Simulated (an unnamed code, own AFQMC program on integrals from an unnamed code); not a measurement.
# WN2 (quintet): AFQMC on the coupled-cluster ladder at distance W1–N3 = 1.803 Å, def2-SVP, part 2 of 2

unnamed code, Gaussian basis, and an in-house AFQMC program on its integrals; all values are calculated; def2-SVP, frozen cores. The steps go on from the part before.

### 8 wB97M-V (unrestricted)

in.yaml reads:

```yaml
crystal:
  periodic: [false, false, false]
  atoms:
    - {symbol: W, position_ang: [0.000000, 0.133176, -0.043425]}
    - {symbol: N, position_ang: [0.000000, -1.186708, -1.050527]}
    - {symbol: N, position_ang: [0.000000, -0.561248, 1.620482]}
basis:
  gaussian: {orbitals: def2-SVP}
magnetization: {spin_polarized: true, initial_magnetization: 4}
hamiltonian: {xc: {name: wB97M-V}}
output: {orbitals: {seedname: orbitals}}
```

Run with:

```bash
> dft run in.yaml --threads 1 --pin off --events-out ev --progress --plain --max-ram 5632MiB --backend cpu
```

The program printed (excerpt; [...] marks lines left out):

```text
Functional definition: wB97M-V
  name "wB97M-V"
  cite "Mardirossian & Head-Gordon, J. Chem. Phys. 144, 214110 (2016) doi:10.1063/1.4952647"
  cite "Becke, J. Chem. Phys. 107, 8554 (1997) doi:10.1063/1.475007"
  cite "Vydrov & Van Voorhis, J. Chem. Phys. 133, 244103 (2010) doi:10.1063/1.3521275"
  # Of w^i u^j: cxij and so on, Table III.
[...]
  gx(w, u) = 1 - cx + cx01*u + cx10*w
  gss(w, u) = css00 + css04*u^4 + css10*w + css20*w^2 + css43*w^4*u^3
  gos(w, u) = cos00 + cos10*w + (cos20 + cos21*u)*w^2 + (cos60 + cos61*u)*w^6
[...]
      + integral(e_c_pw_mod_opposite_spin*gos(b97_w_opposite, b97_u_opposite)) + vv10(b, c)
597 factors; integrals over basis functions are off by at most 9.7e-4 eV
135 factors; integrals over basis functions are off by at most 6.2e-4 eV
[...]
mean field -4792.91223319 eV, -176.1362758172 hartree, gradient 2.2e-6 eV, S^2 6.030119; 4 other end points of the search recorded, 0 dependent functions left out
reference -4792.91227924 eV, -176.1362775096 hartree; 16, 12 occupied and 44, 48 virtual orbitals, 597 factors
Total energy: -4792.91227924 eV, -176.1362775096 hartree
```

Wall time 28 s (1 thread of AMD EPYC 7R13 (Zen 3), shared host); peak memory 1.6 GiB.

From the report: ⟨S²⟩ of the determinant 6.030 (pure quintet: 6.00).

### 9 B2PLYP (unrestricted)

Edit in.yaml of step 8 so:

```diff
@@ -9,3 +9,3 @@
 magnetization: {spin_polarized: true, initial_magnetization: 4}
-hamiltonian: {xc: {name: wB97M-V}}
-output: {orbitals: {seedname: orbitals}}
+hamiltonian: {xc: {name: B2PLYP}}
+correlation: {electrons: outside_noble_gas}
```

Same command.

The program printed (excerpt; [...] marks lines left out):

```text
Functional definition: B2PLYP
  name "B2PLYP"
  cite "Grimme, J. Chem. Phys. 124, 034108 (2006) doi:10.1063/1.2148954"
  cite "Becke, Phys. Rev. A 38, 3098 (1988) doi:10.1103/PhysRevA.38.3098"
  cite "Lee, Yang & Parr, Phys. Rev. B 37, 785 (1988) doi:10.1103/PhysRevB.37.785"
[...]
597 factors; integrals over basis functions are off by at most 9.7e-4 eV
[...]
mean field -4784.09359690 eV, -175.8121969111 hartree, gradient 4.1e-7 eV, S^2 6.065156; 8 other end points of the search recorded, 0 dependent functions left out
6 core orbitals not correlated: weight in the atoms' cores, before any rotation towards them, 0.989 or more for the frozen orbitals, at most 0.008 for the correlated occupied ones
reference -4784.09372726 eV, -175.8122017015 hartree; 10, 6 occupied and 44, 48 virtual orbitals, 597 factors
second order -16.71213350 eV of doubles, -0.00000000 eV of singles
Total energy: -4788.60600330 eV, -175.9780247877 hartree
```

Wall time 9 s (1 thread of AMD EPYC 7R13 (Zen 3), shared host); peak memory 1.6 GiB.

From the report: ⟨S²⟩ of the determinant 6.065 (pure quintet: 6.00).

### 10 Phaseless AFQMC, CISD trial on UHF

It reads the integrals that the CCSD(T) run on this determinant wrote.

Run with:

```bash
> afqmc ham --method phaseless --trial cisd --walkers 4000 --populations 20 --least-time 60 --time-step 0.005 --steps-per-block 50 --equilibration-blocks 40 --max-blocks 4000 --target-error 0.00024 --factor-cut 1e-05 --start spin_pure --seed 4268 --release-times 0.24,0.51,0.99,1.5 --release-step 0.03 --release-every 4 --taylor-order 6
```

The program printed:

```text
orbitals 54  electrons 10 6  factors 464 of 597
reference energy -174.99439260 Eh
CCSD correlation -0.44775920 Eh in 22 cycles, weight of the determinant in the CISD state 0.7520
energy of the start -175.421311 Eh
 block  time / (1/Eh)  mean weight  energy / Eh
     1     0.250  1.0001  -175.423778
     2     0.500  1.0003  -175.435151
     3     0.750  1.0000  -175.444955
     4     1.000  0.9997  -175.452292
     5     1.250  1.0002  -175.455925
     6     1.500  1.0000  -175.460182
     7     1.750  1.0000  -175.464440
     8     2.000  0.9999  -175.462689
     9     2.250  1.0000  -175.462079
    10     2.500  1.0002  -175.464591
    11     2.750  0.9997  -175.464318
    16     4.000  1.0000  -175.470234
    21     5.250  0.9998  -175.472446
    26     6.500  0.9998  -175.471108
    31     7.750  1.0000  -175.468262
    36     9.000  0.9999  -175.466018
    41    10.250  1.0003  -175.466714
    46    11.500  0.9996  -175.470659
    51    12.750  1.0005  -175.469840
    56    14.000  1.0000  -175.470882
    61    15.250  1.0004  -175.469543
    66    16.500  1.0004  -175.469601
    71    17.750  1.0000  -175.468645
    76    19.000  0.9997  -175.467337
    81    20.250  1.0003  -175.470343
    86    21.500  1.0001  -175.473579
    91    22.750  1.0002  -175.472109
    96    24.000  1.0002  -175.468606
   101    25.250  0.9996  -175.470684
   106    26.500  0.9998  -175.469523
   111    27.750  0.9998  -175.467542
   116    29.000  0.9998  -175.470881
   121    30.250  1.0000  -175.468441
   126    31.500  1.0001  -175.468527
   131    32.750  1.0001  -175.471032
   136    34.000  1.0000  -175.467101
   141    35.250  1.0002  -175.465879
   146    36.500  0.9994  -175.469708
   151    37.750  1.0001  -175.470354
   156    39.000  1.0002  -175.466761
   161    40.250  0.9999  -175.462412
   166    41.500  0.9997  -175.468241
   171    42.750  0.9995  -175.466667
   176    44.000  1.0003  -175.469593
   181    45.250  1.0005  -175.467287
   186    46.500  0.9991  -175.469253
   191    47.750  0.9995  -175.468876
   196    49.000  1.0001  -175.466583
   201    50.250  0.9997  -175.467316
   206    51.500  1.0004  -175.470400
   211    52.750  1.0002  -175.467227
   216    54.000  0.9999  -175.464665
   221    55.250  1.0002  -175.468756
   226    56.500  1.0006  -175.467018
   231    57.750  1.0001  -175.469786
error from the spread of 20 populations
released: time / (1/Eh)  energy / Eh  error  mean overlap
  0.24  -175.470101  0.000357  0.9976
  0.51  -175.471028  0.000321  0.9962
  0.99  -175.471313  0.000362  0.9954
  1.50  -175.475968  0.003455  0.9930
energy -175.468477 +/- 0.000290 Eh
```

Energy -4774.7405 ± 0.0079 eV. Caveats: constraint bias not in the error.

### 11 Phaseless AFQMC, single-determinant trial on UHF

It reads the integrals that the CCSD(T) run on this determinant wrote.

Run with:

```bash
> afqmc ham --method phaseless --trial hf --walkers 4000 --populations 20 --least-time 40 --time-step 0.005 --steps-per-block 20 --equilibration-blocks 160 --max-blocks 4000 --target-error 0.0012000000000000001 --factor-cut 1e-05 --start spin_pure --seed 4354 --taylor-order 6
```

The program printed:

```text
orbitals 54  electrons 10 6  factors 464 of 597
reference energy -174.99439260 Eh
CCSD correlation -0.44775920 Eh in 22 cycles, weight of the determinant in the CISD state 0.7520
energy of the start -174.998431 Eh
 block  time / (1/Eh)  mean weight  energy / Eh
     1     0.100  1.0018  -175.108134
     2     0.200  1.0033  -175.185351
     3     0.300  1.0031  -175.244136
     4     0.400  1.0033  -175.286644
     5     0.500  1.0027  -175.318455
     6     0.600  1.0024  -175.344151
     7     0.700  1.0020  -175.361550
     8     0.800  1.0014  -175.376910
     9     0.900  1.0014  -175.391653
    10     1.000  1.0010  -175.399978
    19     1.900  1.0004  -175.432090
    28     2.800  0.9999  -175.461975
    37     3.700  1.0004  -175.461506
    46     4.600  1.0001  -175.474166
    55     5.500  1.0002  -175.475721
    64     6.400  0.9996  -175.479631
    73     7.300  0.9999  -175.479836
    82     8.200  0.9999  -175.475199
    91     9.100  0.9999  -175.480827
   100    10.000  1.0000  -175.491362
   109    10.900  0.9998  -175.476281
   118    11.800  1.0002  -175.463018
   127    12.700  1.0007  -175.473077
   136    13.600  1.0001  -175.484271
   145    14.500  1.0001  -175.470729
   154    15.400  1.0002  -175.472100
   163    16.300  1.0001  -175.468877
   172    17.200  0.9999  -175.462843
   181    18.100  0.9992  -175.467176
   190    19.000  1.0000  -175.466614
   199    19.900  0.9997  -175.468518
   208    20.800  1.0000  -175.464446
   217    21.700  0.9998  -175.472208
   226    22.600  1.0003  -175.471273
   235    23.500  1.0001  -175.480352
   244    24.400  1.0001  -175.471151
   253    25.300  1.0002  -175.455724
   262    26.200  1.0001  -175.465060
   271    27.100  0.9999  -175.467004
   280    28.000  1.0000  -175.458755
   289    28.900  0.9998  -175.469744
   298    29.800  0.9999  -175.464796
   307    30.700  1.0000  -175.459829
   316    31.600  1.0005  -175.472653
   325    32.500  0.9998  -175.462109
   334    33.400  0.9997  -175.456843
   343    34.300  0.9996  -175.454690
   352    35.200  0.9999  -175.469950
   361    36.100  1.0004  -175.463162
   370    37.000  1.0000  -175.456836
error from the spread of 20 populations
energy -175.465447 +/- 0.001152 Eh
```

Energy -4774.6581 ± 0.0314 eV. Caveats: constraint bias not in the error.

### 12 Free-projection AFQMC, CISD trial on UHF

It reads the integrals that the CCSD(T) run on this determinant wrote.

Run with:

```bash
> afqmc ham --method free --trial cisd --walkers 4000 --time-step 0.03 --max-blocks 4000 --target-error 0.00048 --factor-cut 1e-05 --seed 6587 --times 0,0.21,0.42,0.81,1.2,1.8,2.4,3 --taylor-order 8
```

The program printed:

```text
orbitals 54  electrons 10 6  factors 464 of 597
reference energy -174.99439260 Eh
CCSD correlation -0.44775920 Eh in 22 cycles, weight of the determinant in the CISD state 0.7520
repeat  energy at the last time / Eh  error
    10  -175.469176  0.001107
    20  -175.468899  0.000693
    30  -175.469385  0.000606
time / (1/Eh)  energy / Eh  error  mean overlap
  0.00  -175.442070  0.000172  1.3295
  0.21  -175.454296  0.000176  1.3288
  0.42  -175.460156  0.000166  1.3315
  0.81  -175.464775  0.000213  1.3421
  1.20  -175.467058  0.000266  1.3550
  1.80  -175.468993  0.000337  1.3689
  2.40  -175.469612  0.000435  1.3876
  3.00  -175.470372  0.000610  1.4047
energy -175.470372 +/- 0.000610 Eh
```

Hardware: 1 × NVIDIA H100 80GB HBM3 with 2 threads of AMD EPYC 7R13 (Zen 3), shared host.

Energy -4774.7921 ± 0.0166 eV. Caveats: remainder of the start not in the error; start is not spin pure.

### 13 AFQMC on the ladder

On the UHF determinant, counted from CCSDT(Q) (a yardstick, not exact):

| level | energy (eV) | from CCSDT(Q) (meV) | statistical error (meV) |
| --- | --- | --- | --- |
| HF | -4761.8400 | +13061.7 |  |
| MP2 | -4773.9038 | +997.9 |  |
| CCSD | -4774.0242 | +877.5 |  |
| CCSD(T) | -4774.7058 | +195.8 |  |
| CCSDT(Q) | -4774.9017 | 0.0 |  |
| Phaseless AFQMC, CISD trial, step 0.005, 4000 walkers | -4774.7405 | +161.2 | 7.9 |
| Phaseless AFQMC, single-determinant trial, step 0.005, 4000 walkers | -4774.6581 | +243.6 | 31.4 |
| Free-projection AFQMC, CISD trial, step 0.03, 4000 walkers | -4774.7921 | +109.6 | 16.6 |

The functionals' totals stand on their own zeros and serve differences with other points: PBE -4795.004 eV; r2SCAN -4796.423 eV; PBE0 -4793.040 eV; B3LYP -4797.350 eV; wB97M-V -4792.912 eV; B2PLYP -4788.606 eV.

### 14 Summary of results

This closing draws on all 2 parts.

| quantity | value |
| --- | --- |
| CCSD(T) on UHF from CCSDT(Q) | +195.8 meV |
| Phaseless AFQMC, CISD trial on UHF from CCSDT(Q) | +161.2 ± 7.9 meV |
| Phaseless AFQMC, single-determinant trial on UHF from CCSDT(Q) | +243.6 ± 31.4 meV |
| Free-projection AFQMC, CISD trial on UHF from CCSDT(Q) | +109.6 ± 16.6 meV |

In words: On UHF the phaseless walk with the CISD trial lies +161.2 meV from CCSDT(Q), 20 times its error bar. Free projection has no constraint; at the last time it gives +109.6 ± 16.6 meV, and from a start that isn't spin pure other spins can mix in. Error bars are statistical and leave out the constraint, the time step and what remains of the start. W carries a core potential, and spin-orbit coupling is left out.
